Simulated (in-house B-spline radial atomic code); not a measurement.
**Au⁴⁴⁺: excited configurations**

Wanted: excitation energies of Au⁴⁴⁺ as differences of total energies (ΔSCF).

Method: Dirac-Hartree-Fock, average of configuration, Fermi nucleus, basis-set limit. Code: in-house B-spline radial atomic code version 1.

## (1) Starting point

```
element       : gold (Z = 79)
charge        : +44
electrons     : 35
configuration : [Ar] 3d10 4s2 4p5
Hamiltonian   : Dirac-Coulomb
nucleus       : Fermi, rms radius 5.437 fm
```

The outer shells:

[Ar] 3d10 4s2 4p5
```
[Ar] core
3d [↑↓][↑↓][↑↓][↑↓][↑↓]
4s [↑↓]
4p [↑↓][↑↓][↑ ]
```

The boxes draw the filling by Hund's rule, which heavy ions in jj coupling don't follow; these runs average over all states of the configuration.

The run's settings:

```ini
Z = 79
electrons = 35.0
configuration = [Ar] 3d10 4s2 4p5
hamiltonian = dirac
method = hf
spin_polarised = False
nucleus = fermi
rms_radius = 5.4371
mass_number = 197
atomic_mass = 196.966570103
speed_of_light = 137.035999084
```

This reference run was done before. Its total energy is -17741.344516 hartree, and its levels are (the highest eight at most):

```
orbital  occupation  energy (eV)  <r> (bohr)
  3s1/2           2     -5555.86      0.1803
  3p1/2           2     -5283.34      0.1709
  3p3/2           4     -4857.42      0.1854
  3d3/2           4     -4418.85      0.1613
  3d5/2           6     -4327.63      0.1658
  4s1/2           2     -2583.98      0.3652
  4p1/2     1.66667     -2460.18      0.3615
  4p3/2     3.33333     -2324.52      0.3826
```

## (2) Run with [Ar] 3d9 4s2 4p5 7g1

Settings: those of step 1 with these lines changed.

```diff
@@ -2,3 +2,3 @@
 electrons = 35.0
-configuration = [Ar] 3d10 4s2 4p5
+configuration = [Ar] 3d9 4s2 4p5 7g1
 hamiltonian = dirac
```

From the run's result record (rounded, not every field):

```text
{
  "status": "converged",
  "scf [iteration, energy, orbital gradient]": [
    [1, -17468.7424943, 10.2],
    [2, -17599.5391209, 1.41],
    [3, -17601.7821956, 0.602],
    [4, -17602.200856, 0.258],
    [5, -17602.2942857, 0.0351],
    [6, -17602.2961908, 0.000324],
    [7, -17602.2961909, 8.49e-06],
    [8, -17602.2961909, 1.91e-07]
  ],
  "energy [hartree]": {"total": -17602.2961909, "kinetic": 20410.5387339, "nuclear": -41269.9273801, "coulomb": 3521.3860822, "exact_exchange": -264.293626907},
  "breit [hartree]": {"gaunt": 23.37257, "retardation": -2.427203, "frequency_dependence": -0.4690172},
  "qed [hartree]": {"self_energy": 18.11935, "uehling": -3.67105, "wichmann_kroll": 0.1604089},
  "recoil [hartree]": 0.031382,
  "total_with_corrections [hartree]": -17567.179755,
  "orbitals [hartree, bohr; first row names the columns]": [
    ["name", "occ", "eps", "<r>"],
    ["1s1/2", 2.0, -3070.9154, 0.016868],
    ["2s1/2", 2.0, -616.45277, 0.070305],
    ["2p1/2", 2.0, -593.72217, 0.057956],
    ["2p3/2", 4.0, -525.98615, 0.066413],
    ["3s1/2", 2.0, -207.79583, 0.17955],
    ["3p1/2", 2.0, -197.85139, 0.17004],
    ["3p3/2", 4.0, -182.02726, 0.18437],
    ["3d3/2", 3.6, -166.40887, 0.16017],
    ["3d5/2", 5.4, -163.0066, 0.16454],
    ["4s1/2", 2.0, -96.985029, 0.36193],
    ["4p1/2", 1.6667, -92.465289, 0.35782],
    ["4p3/2", 3.3333, -87.358384, 0.37864],
    ["7g7/2", 0.44444, -21.105756, 1.3725],
    ["7g9/2", 0.55556, -21.084706, 1.3743]
  ],
  "sum_r [bohr^k]": {"-1": 522.4497, "1": 7.413526, "2": 3.83379},
  "energy_minus_base [hartree]": 139.048325,
  "energy_minus_base_with_corrections [hartree]": 138.901885
}
```

Run time: 0.86 s. Hardware: 1 thread, shared host.

energy_minus_base is the energy less that of the reference run.

## (3) Run with [Ar] 3d10 4s2 4p4 5p1

Settings: those of step 2 with these lines changed.

```diff
@@ -2,3 +2,3 @@
 electrons = 35.0
-configuration = [Ar] 3d9 4s2 4p5 7g1
+configuration = [Ar] 3d10 4s2 4p4 5p1
 hamiltonian = dirac
```

Results of the run:

```text
{
  "status": "converged",
  "scf [iteration, energy, orbital gradient]": [
    [1, -17571.7201018, 9.95],
    [2, -17702.3404396, 1.51],
    [3, -17705.0161114, 0.636],
    [4, -17705.5013949, 0.272],
    [5, -17705.6051633, 0.0394],
    [6, -17705.6077243, 0.000268],
    [7, -17705.6077244, 1.06e-05],
    [8, -17705.6077244, 1.55e-07]
  ],
  "energy [hartree]": {"total": -17705.6077244, "kinetic": 20509.4361535, "nuclear": -41568.0872369, "coulomb": 3623.44450988, "exact_exchange": -270.401150908},
  "breit [hartree]": {"gaunt": 23.48793, "retardation": -2.440419, "frequency_dependence": -0.4663952},
  "qed [hartree]": {"self_energy": 18.1043, "uehling": -3.668825, "wichmann_kroll": 0.1603073},
  "recoil [hartree]": 0.03135898,
  "total_with_corrections [hartree]": -17670.399465,
  "orbitals [hartree, bohr; first row names the columns]": [
    ["name", "occ", "eps", "<r>"],
    ["1s1/2", 2.0, -3067.0145, 0.016867],
    ["2s1/2", 2.0, -612.56051, 0.070338],
    ["2p1/2", 2.0, -589.79211, 0.057986],
    ["2p3/2", 4.0, -522.09424, 0.06646],
    ["3s1/2", 2.0, -205.15346, 0.18022],
    ["3p1/2", 2.0, -195.14162, 0.17077],
    ["3p3/2", 4.0, -179.46849, 0.18521],
    ["3d3/2", 4.0, -163.40476, 0.16117],
    ["3d5/2", 6.0, -160.0463, 0.16561],
    ["4s1/2", 2.0, -95.438707, 0.36418],
    ["4p1/2", 1.3333, -91.065364, 0.36014],
    ["4p3/2", 2.6667, -86.04965, 0.38117],
    ["5p1/2", 0.33333, -52.779634, 0.62385],
    ["5p3/2", 0.66667, -50.60312, 0.65177]
  ],
  "sum_r [bohr^k]": {"-1": 526.2238, "1": 6.504846, "2": 2.05173},
  "energy_minus_base [hartree]": 35.7367913,
  "energy_minus_base_with_corrections [hartree]": 35.6821745
}
```

Run time: 0.56 s. Hardware: 1 thread, shared host.

## (4) Run with [Ar] 3d9 4s2 4p5 8d1

Settings: those of step 3 with these lines changed.

```diff
@@ -2,3 +2,3 @@
 electrons = 35.0
-configuration = [Ar] 3d10 4s2 4p4 5p1
+configuration = [Ar] 3d9 4s2 4p5 8d1
 hamiltonian = dirac
```

Results of the run:

```text
{
  "status": "converged",
  "scf [iteration, energy, orbital gradient]": [
    [1, -17465.2463707, 10.2],
    [2, -17595.7768283, 1.41],
    [3, -17598.0436358, 0.601],
    [4, -17598.466464, 0.257],
    [5, -17598.5605902, 0.0354],
    [6, -17598.5625388, 0.00033],
    [7, -17598.5625389, 7.73e-06],
    [8, -17598.5625389, 1.77e-07]
  ],
  "energy [hartree]": {"total": -17598.5625388, "kinetic": 20406.9550823, "nuclear": -41255.2455423, "coulomb": 3514.04203569, "exact_exchange": -264.314114567},
  "breit [hartree]": {"gaunt": 23.37827, "retardation": -2.42835, "frequency_dependence": -0.4690261},
  "qed [hartree]": {"self_energy": 18.11937, "uehling": -3.67103, "wichmann_kroll": 0.160408},
  "recoil [hartree]": 0.03135397,
  "total_with_corrections [hartree]": -17563.4415416,
  "orbitals [hartree, bohr; first row names the columns]": [
    ["name", "occ", "eps", "<r>"],
    ["1s1/2", 2.0, -3071.1006, 0.016868],
    ["2s1/2", 2.0, -616.6499, 0.070306],
    ["2p1/2", 2.0, -593.91598, 0.057957],
    ["2p3/2", 4.0, -526.18248, 0.066414],
    ["3s1/2", 2.0, -208.02428, 0.17956],
    ["3p1/2", 2.0, -198.07745, 0.17006],
    ["3p3/2", 4.0, -182.25606, 0.18438],
    ["3d3/2", 3.6, -166.63236, 0.16018],
    ["3d5/2", 5.4, -163.23111, 0.16455],
    ["4s1/2", 2.0, -97.212878, 0.36188],
    ["4p1/2", 1.6667, -92.692902, 0.35776],
    ["4p3/2", 3.3333, -87.583583, 0.37857],
    ["8d3/2", 0.4, -17.423022, 1.8733],
    ["8d5/2", 0.6, -17.318559, 1.885]
  ],
  "sum_r [bohr^k]": {"-1": 522.2638, "1": 7.920161, "2": 5.656915},
  "energy_minus_base [hartree]": 142.781977,
  "energy_minus_base_with_corrections [hartree]": 142.640098
}
```

Run time: 0.72 s. Hardware: 1 thread, shared host.

Radial density 4πr²n(r) and radial functions P(r) = rR(r):

```
r (bohr)      4πr²n   3d5/2    4p3/2    8d5/2
 0.00177      24.01  0.0002   0.0121   0.0000
 0.00273      41.92  0.0006   0.0268   0.0001
 0.00422      67.53  0.0020   0.0580   0.0004
 0.00650      95.73  0.0066   0.1210   0.0015
  0.0100      113.7  0.0213   0.2390   0.0048
  0.0154      109.8  0.0664   0.4355   0.0149
  0.0238      102.0  0.1944   0.6938   0.0432
  0.0367      127.6  0.5085   0.8571   0.1106
  0.0565      142.3  1.1333   0.5762   0.2327
  0.0871      105.6  2.0108  -0.3832   0.3491
   0.134      122.5  2.5481  -1.2068   0.2241
   0.207      78.43  1.9767  -0.2119  -0.2744
   0.319      34.13  0.7431   1.7337  -0.2814
   0.492      13.50  0.0940   1.4383   0.5068
   0.758     0.5521  0.0023   0.2466  -0.4686
    1.17     0.2522  0.0000   0.0054   0.4894
    1.80     0.3624  0.0000   0.0000  -0.5877
    2.78     0.1740  0.0000   0.0000  -0.4229
    4.28  1.500e-05  0.0000   0.0000  -0.0040
    6.60  1.295e-09  0.0000   0.0000   0.0000
```

Clear maxima of the radial density (full grid of the record): 0.012, 0.045, 0.13, 2.2 bohr.

## (5) [Ar] 3d9 4s2 4p5 4d1

Settings: those of step 4 with these lines changed.

```diff
@@ -2,3 +2,3 @@
 electrons = 35.0
-configuration = [Ar] 3d9 4s2 4p5 8d1
+configuration = [Ar] 3d9 4s2 4p5 4d1
 hamiltonian = dirac
```

Results of the run:

```text
{
  "status": "converged",
  "scf [iteration, energy, orbital gradient]": [
    [1, -17528.7951637, 10.2],
    [2, -17656.8434403, 1.42],
    [3, -17659.5359236, 0.593],
    [4, -17660.0263926, 0.249],
    [5, -17660.1316146, 0.0385],
    [6, -17660.1341873, 0.000429],
    [7, -17660.1341875, 5.92e-06],
    [8, -17660.1341875, 1.15e-07]
  ],
  "energy [hartree]": {"total": -17660.1341875, "kinetic": 20468.7036876, "nuclear": -41450.8676771, "coulomb": 3587.95085779, "exact_exchange": -265.921055809},
  "breit [hartree]": {"gaunt": 23.42564, "retardation": -2.437383, "frequency_dependence": -0.4687368},
  "qed [hartree]": {"self_energy": 18.11583, "uehling": -3.670301, "wichmann_kroll": 0.1603763},
  "recoil [hartree]": 0.03137283,
  "total_with_corrections [hartree]": -17624.9773873,
  "orbitals [hartree, bohr; first row names the columns]": [
    ["name", "occ", "eps", "<r>"],
    ["1s1/2", 2.0, -3068.5968, 0.016868],
    ["2s1/2", 2.0, -614.20316, 0.070316],
    ["2p1/2", 2.0, -591.44948, 0.057966],
    ["2p3/2", 4.0, -523.73263, 0.066427],
    ["3s1/2", 2.0, -205.87789, 0.17974],
    ["3p1/2", 2.0, -195.90769, 0.17024],
    ["3p3/2", 4.0, -180.12483, 0.18462],
    ["3d3/2", 3.6, -164.44666, 0.1604],
    ["3d5/2", 5.4, -161.05689, 0.16478],
    ["4s1/2", 2.0, -95.614121, 0.36333],
    ["4p1/2", 1.6667, -91.11109, 0.35936],
    ["4p3/2", 3.3333, -86.055165, 0.38038],
    ["4d3/2", 0.4, -79.600429, 0.36729],
    ["4d5/2", 0.6, -78.53094, 0.37325]
  ],
  "sum_r [bohr^k]": {"-1": 524.7401, "1": 6.426133, "2": 1.864003},
  "energy_minus_base [hartree]": 81.2103282,
  "energy_minus_base_with_corrections [hartree]": 81.1042523
}
```

Wall time 0.64 s (1 thread, shared host).

## (6) Configuration [Ne] 3s2 3p5 3d10 4s2 4p5 4f1

Settings: those of step 5 with these lines changed.

```diff
@@ -2,3 +2,3 @@
 electrons = 35.0
-configuration = [Ar] 3d9 4s2 4p5 4d1
+configuration = [Ne] 3s2 3p5 3d10 4s2 4p5 4f1
 hamiltonian = dirac
```

Results of the run:

```text
{
  "status": "converged",
  "scf [iteration, energy, orbital gradient]": [
    [1, -17491.7893778, 27.0],
    [2, -17466.1877596, 19.4],
    [3, -17622.0136261, 2.97],
    [4, -17625.5896693, 2.15],
    [5, -17628.1323964, 0.731],
    [6, -17628.6033249, 0.33],
    [7, -17628.7111806, 0.0669],
    [8, -17628.7133329, 0.00869],
    [9, -17628.7133531, 0.00155],
    [10, -17628.7133539, 0.000279],
    [11, -17628.7133539, 4.95e-05],
    [12, -17628.7133539, 1.1e-05],
    [13, -17628.7133539, 2.26e-06],
    [14, -17628.7133539, 5.32e-07]
  ],
  "energy [hartree]": {"total": -17628.7133539, "kinetic": 20416.9706616, "nuclear": -41377.1418814, "coulomb": 3595.778382, "exact_exchange": -264.320516124},
  "breit [hartree]": {"gaunt": 23.20417, "retardation": -2.404484, "frequency_dependence": -0.4563845},
  "qed [hartree]": {"self_energy": 18.0852, "uehling": -3.66852, "wichmann_kroll": 0.1602735},
  "recoil [hartree]": 0.03127324,
  "total_with_corrections [hartree]": -17593.7618225,
  "orbitals [hartree, bohr; first row names the columns]": [
    ["name", "occ", "eps", "<r>"],
    ["1s1/2", 2.0, -3069.2341, 0.016866],
    ["2s1/2", 2.0, -613.95714, 0.070294],
    ["2p1/2", 2.0, -591.29663, 0.058004],
    ["2p3/2", 4.0, -523.49814, 0.066486],
    ["3s1/2", 2.0, -205.22844, 0.17985],
    ["3p1/2", 1.6667, -183.8931, 0.15913],
    ["3p3/2", 3.3333, -168.67944, 0.17241],
    ["3d3/2", 4.0, -163.89464, 0.16056],
    ["3d5/2", 6.0, -160.51563, 0.16496],
    ["4s1/2", 2.0, -95.406381, 0.36377],
    ["4p1/2", 1.6667, -102.68205, 0.37086],
    ["4p3/2", 3.3333, -97.109309, 0.39303],
    ["4f5/2", 0.42857, -70.928137, 0.33953],
    ["4f7/2", 0.57143, -70.62953, 0.342]
  ],
  "sum_r [bohr^k]": {"-1": 523.8068, "1": 6.384577, "2": 1.834637},
  "energy_minus_base [hartree]": 112.631162,
  "energy_minus_base_with_corrections [hartree]": 112.319817
}
```

It took 1.2 s on 1 thread, shared host.

## (7) All configurations in order

| net move | configuration | energy above the reference (eV) | with Breit, QED, recoil (eV) | largest <r> (bohr) |
| --- | --- | --- | --- | --- |
| 4p → 5p | [Ar] 3d10 4s2 4p4 5p1 | 972.45 | 970.96 | 0.652 |
| 3d → 4d | [Ar] 3d9 4s2 4p5 4d1 | 2209.85 | 2206.96 | 0.380 |
| 3p → 4f | [Ne] 3s2 3p5 3d10 4s2 4p5 4f1 | 3064.85 | 3056.38 | 0.393 |
| 3d → 7g | [Ar] 3d9 4s2 4p5 7g1 | 3783.70 | 3779.71 | 1.37 |
| 3d → 8d | [Ar] 3d9 4s2 4p5 8d1 | 3885.30 | 3881.43 | 1.89 |

Quantum defects of the promoted electron, δ = n − ζ/√(−2ε) with ζ = 45 and ε its orbital energy in hartree:

| promotion | δ |
| --- | --- |
| 4p → 5p | 0.559 |
| 3d → 7g | 0.072 |
| 3d → 8d | 0.363 |

What this shows: The energies run from 972.45 eV (4p → 5p) to 3885.30 eV (3d → 8d). 3 of them lie more than 2 % above the ionisation threshold that Koopmans' theorem gives (2324.52 eV), where such states can decay by emitting an electron. Two partly filled shells share a symmetry and can mix in the average, which may lower the energy, for: 4p → 5p; 3d → 4d; 3p → 4f; 3d → 8d. These are averages over configurations, without correlation, not spectroscopic levels.
